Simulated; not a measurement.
# Te₂Mo: a line through a two-coordinate scan, part 2 of 2

One line of a two-coordinate grid on Te₂Mo (P-6m2, No. 187; 9 atoms in the cell): amplitude of mode 10 (119 cm⁻¹) is varied, at amplitude of mode 15 (121 cm⁻¹) = −0.230 Å.

DFT LDA, scalar-relativistic, plane waves, PAW.

## 6. The run at (−0.054 Å, −0.230 Å)

Input file input.yaml:

```yaml
crystal:
  lattice:
    - [3.4711457393, 0.0, 0.0]
    - [-1.7355728697, 3.0061003905, 0.0]
    - [0.0, 0.0, 30.2247056886]
  atoms:
    - { symbol: Te, position: [-0.0538123651, -0.0765110842, 0.9405541555] }
    - { symbol: Te, position: [0.32091071, 0.6181076183, 0.7130078348] }
    - { symbol: Te, position: [0.3193387879, 0.6149233675, 0.1682157977] }
    - { symbol: Te, position: [0.3473278788, 0.7184099658, 0.8317842023] }
    - { symbol: Te, position: [0.3457559566, 0.715225715, 0.2869921652] }
    - { symbol: Te, position: [0.0538123651, 0.0765110842, 0.0594458445] }
    - { symbol: Mo, position: [0.0003705592, 0.0004121366, 0.7722995421] }
    - { symbol: Mo, position: [-0.0003705592, -0.0004121366, 0.2277004579] }
    - { symbol: Mo, position: [0.3333333333, 0.6666666667, 0.0] }
basis:
  ecutwfc: 420
kpoints:
  mp_grid: { grid: [9, 9, 1] }
hamiltonian:
  xc: lda
  pseudopotentials: { kind: paw, paw: { folder: soft_1 } }
scf:
  occupations: { method: gaussian, width: 0.05 }
output:
  forces: true
  stress: true
  eigenvalues: true
```

Started as:

```console
> dft run input.yaml --threads 4 --pin off --max-ram 8192MiB --backend cpu --events-out ev --progress --plain --runs-dir out
```

Log (excerpt; [...] marks lines left out):

```text
Warning: <dir> the record states the generating functional pbe (its physics header spells it `PBE`), which answers neither for hamiltonian.xc's functional nor for the lda family's — results may be inconsistent (PPs are generated against a specific XC)
[...]
Warning: RAYON_NUM_THREADS=4 ignored (pool sized by the plan → 4); use --threads N
[...]
Pseudopotentials: kind: paw
Pseudopotential: Te, paw, valence charge 16, recommended cutoff 420 eV (normal), <dir>
Pseudopotential: Mo, paw, valence charge 14, recommended cutoff 420 eV (normal), <dir>
Functional definition: SPW92
[...]
Crystal: 9 atoms, lattice volume = 315.383 Å³
Basis set: ecut = 420 eV, 6143 PW (Γ)
Bands: 83, of which v1, the nominal top of the filled ones, is band 69 counted from 1 (68 counted from 0)
Symmetry: 1 space group operations
Space group: P1 (ITA 1), of the structure as read, at distance tolerance 6.8e-5 Å
k-points: 41 of 81 (time reversal used)
[...]
SCF iter   1: F=—  HF=-55496.199999 eV  |F-HF|=—  |Δ(HF+E_count)|=         —  Δρ=4.13e-2  dr2=7.05e0  ethr=3.10e-3  ⟨swp⟩=10.0  Hψ=15353  notcnv=0  defer=7
[...]
SCF iter  13: F=-55494.041362 eV  HF=-55494.041362 eV  |F-HF|=6.20e-8  |Δ(HF+E_count)|=   3.06e-8  Δρ=1.80e-6  dr2=6.84e-8  ethr=7.25e-11  ⟨swp⟩=11.8  Hψ=13725  notcnv=0
[...]
SCF converged after 13 iterations
Free energy (F): -55494.041362 eV
[...]
E sigma→0 (E₀):  -55494.041362 eV
Fermi energy:    7.682998 eV
[...]
--- Forces (eV/Å), atoms counted from 1 ---
  atom   1  Te     0.49110213     1.29026274    -0.40605592
  atom   2  Te    -0.20830384     1.10861583    -0.21783006
  atom   3  Te    -0.20606876     1.19204837    -0.21599745
  atom   4  Te     0.34413923    -0.93743076     0.18794507
  atom   5  Te     0.33983737    -0.88867312     0.18845280
  atom   6  Te    -0.22448086    -1.84138999     0.52095196
  atom   7  Mo    -0.13892154    -0.23012408     0.01299643
  atom   8  Mo    -0.13201695    -0.22086494     0.05152308
[...]
--- Stress (GPa, compression-positive) ---
        0.403371      -0.003300       0.365308
       -0.003300       0.368692      -6.127204
        0.365308      -6.127204       1.726604
  P = ⅓ Tr σ = 0.8329 GPa (8.329 kbar)
--- Band table (eV; the first three rows and the last of 41) ---
[...]
```

Run time: 38 s. Hardware: 4 threads of Arm Neoverse V1, shared host; peak memory 1.2 GiB.

On the map this point reads 0.72 eV.

## 7. Grid point (0.000 Å, −0.230 Å)

Input file input.yaml:

```yaml
crystal:
  lattice:
    - [3.4711457393, 0.0, 0.0]
    - [-1.7355728697, 3.0061003905, 0.0]
    - [0.0, 0.0, 30.2247056886]
  atoms:
    - { symbol: Te, position: [-0.0382555421, -0.0765110842, 0.9405541555] }
    - { symbol: Te, position: [0.3090538092, 0.6181076183, 0.7130078348] }
    - { symbol: Te, position: [0.3074616838, 0.6149233675, 0.1682157977] }
    - { symbol: Te, position: [0.3592049829, 0.7184099658, 0.8317842023] }
    - { symbol: Te, position: [0.3576128575, 0.715225715, 0.2869921652] }
    - { symbol: Te, position: [0.0382555421, 0.0765110842, 0.0594458445] }
    - { symbol: Mo, position: [0.0002060683, 0.0004121366, 0.7722995421] }
    - { symbol: Mo, position: [-0.0002060683, -0.0004121366, 0.2277004579] }
    - { symbol: Mo, position: [0.3333333333, 0.6666666667, 0.0] }
basis:
  ecutwfc: 420
kpoints:
  mp_grid: { grid: [9, 9, 1] }
hamiltonian:
  xc: lda
  pseudopotentials: { kind: paw, paw: { folder: soft_1 } }
scf:
  occupations: { method: gaussian, width: 0.05 }
output:
  forces: true
  stress: true
  eigenvalues: true
```

Started as:

```console
> dft run input.yaml --threads 4 --pin off --max-ram 8192MiB --backend cpu --events-out ev --progress --plain --runs-dir out
```

Log (excerpt; [...] marks lines left out):

```text
Warning: <dir> the record states the generating functional pbe (its physics header spells it `PBE`), which answers neither for hamiltonian.xc's functional nor for the lda family's — results may be inconsistent (PPs are generated against a specific XC)
[...]
Warning: RAYON_NUM_THREADS=4 ignored (pool sized by the plan → 4); use --threads N
[...]
Pseudopotentials: kind: paw
Pseudopotential: Te, paw, valence charge 16, recommended cutoff 420 eV (normal), <dir>
Pseudopotential: Mo, paw, valence charge 14, recommended cutoff 420 eV (normal), <dir>
Functional definition: SPW92
[...]
Crystal: 9 atoms, lattice volume = 315.383 Å³
Basis set: ecut = 420 eV, 6143 PW (Γ)
Bands: 83, of which v1, the nominal top of the filled ones, is band 69 counted from 1 (68 counted from 0)
Symmetry: 2 space group operations
Space group: Cm (ITA 8), of the structure as read, at distance tolerance 6.8e-5 Å
k-points: 25 of 81 (time reversal used)
[...]
SCF iter   1: F=—  HF=-55496.244277 eV  |F-HF|=—  |Δ(HF+E_count)|=         —  Δρ=4.13e-2  dr2=7.06e0  ethr=3.10e-3  ⟨swp⟩=9.9  Hψ=9344  notcnv=0  defer=5
[...]
SCF iter  13: F=-55494.083314 eV  HF=-55494.083314 eV  |F-HF|=5.39e-8  |Δ(HF+E_count)|=   2.43e-8  Δρ=1.68e-6  dr2=5.88e-8  ethr=7.25e-11  ⟨swp⟩=11.7  Hψ=8370  notcnv=0
[...]
SCF converged after 13 iterations
Free energy (F): -55494.083314 eV
[...]
E sigma→0 (E₀):  -55494.083314 eV
Fermi energy:    7.683523 eV
[...]
--- Forces (eV/Å), atoms counted from 1 ---
  atom   1  Te    -0.00000000     1.27546407    -0.36891457
  atom   2  Te    -0.00000000     1.11804181    -0.20772867
  atom   3  Te    -0.00000000     1.20182153    -0.20562655
  atom   4  Te     0.00000000    -0.92823977     0.16797934
  atom   5  Te     0.00000000    -0.87987286     0.16961701
  atom   6  Te     0.00000000    -1.85812945     0.50755505
  atom   7  Mo     0.00000000    -0.24885038     0.02275171
  atom   8  Mo     0.00000000    -0.23954669     0.06015643
[...]
--- Stress (GPa, compression-positive) ---
        0.379997       0.000000       0.000000
        0.000000       0.347369      -6.130073
        0.000000      -6.130073       1.627433
  P = ⅓ Tr σ = 0.7849 GPa (7.849 kbar)
--- Band table (eV; the first three rows and the last of 25) ---
[...]
```

Run time: 23 s. Hardware: 4 threads of Arm Neoverse V1, shared host; peak memory 1.1 GiB.

On the map this point reads 0.67 eV.

## 8. The line in numbers

The summary covers parts 1 to 2.

```
amplitude of mode 10 (119 cm⁻¹), largest displacement (Å)  step  energy (eV)  slope (eV per Å)  pressure (GPa)  band gap on the k-mesh (eV)  largest force on an atom (eV/Å)
                                                   −0.216     3         1.34              −6.2            1.55                        0.678                             2.65
                                                   −0.162     4         1.05              −4.6            1.22                        0.700                             2.15
                                                   −0.108     5         0.84              −3.1            0.98                        0.713                             1.93
                                                   −0.054     6         0.72              −1.6            0.83                        0.723                             1.93
                                                    0.000     7         0.67               0.0            0.79                        0.729                             1.93
                                                    0.054     –         0.72               1.6            0.83                        0.723                             1.93
                                                    0.108     –         0.84               3.1            0.98                        0.713                             1.93
                                                    0.162     –         1.05               4.6            1.22                        0.700                             2.15
                                                    0.216     –         1.34               6.2            1.55                        0.678                             2.65
```

Energies count from the relaxed high-symmetry cell. Rows without a step come from runs not printed here or follow by symmetry. Slopes come from the forces (and the stress, where the cell changes), not from differences of energies.

**Reading.** Along the line the energy is lowest at 0.000 Å, 0.67 eV from the zero. Energies and slopes round the minimum, fitted together, put the minimum at 0.0000 Å, with a curvature of about 29 eV per Å². The highest point computed, at −0.216 Å, lies 0.67 eV above the lowest. This is one cut through a surface in two coordinates; the map's lowest point lies off it. A rigid map gives upper bounds: relaxing the other coordinates can only lower a point. Spin-orbit coupling is left out, which matters for the bands of Te.

The gaps are Kohn-Sham values of a semilocal functional, not quasiparticle or optical gaps. Such gaps usually fall short of the measured ones; spin-orbit coupling, left out here, narrows gaps with Te, so the two errors partly cancel.
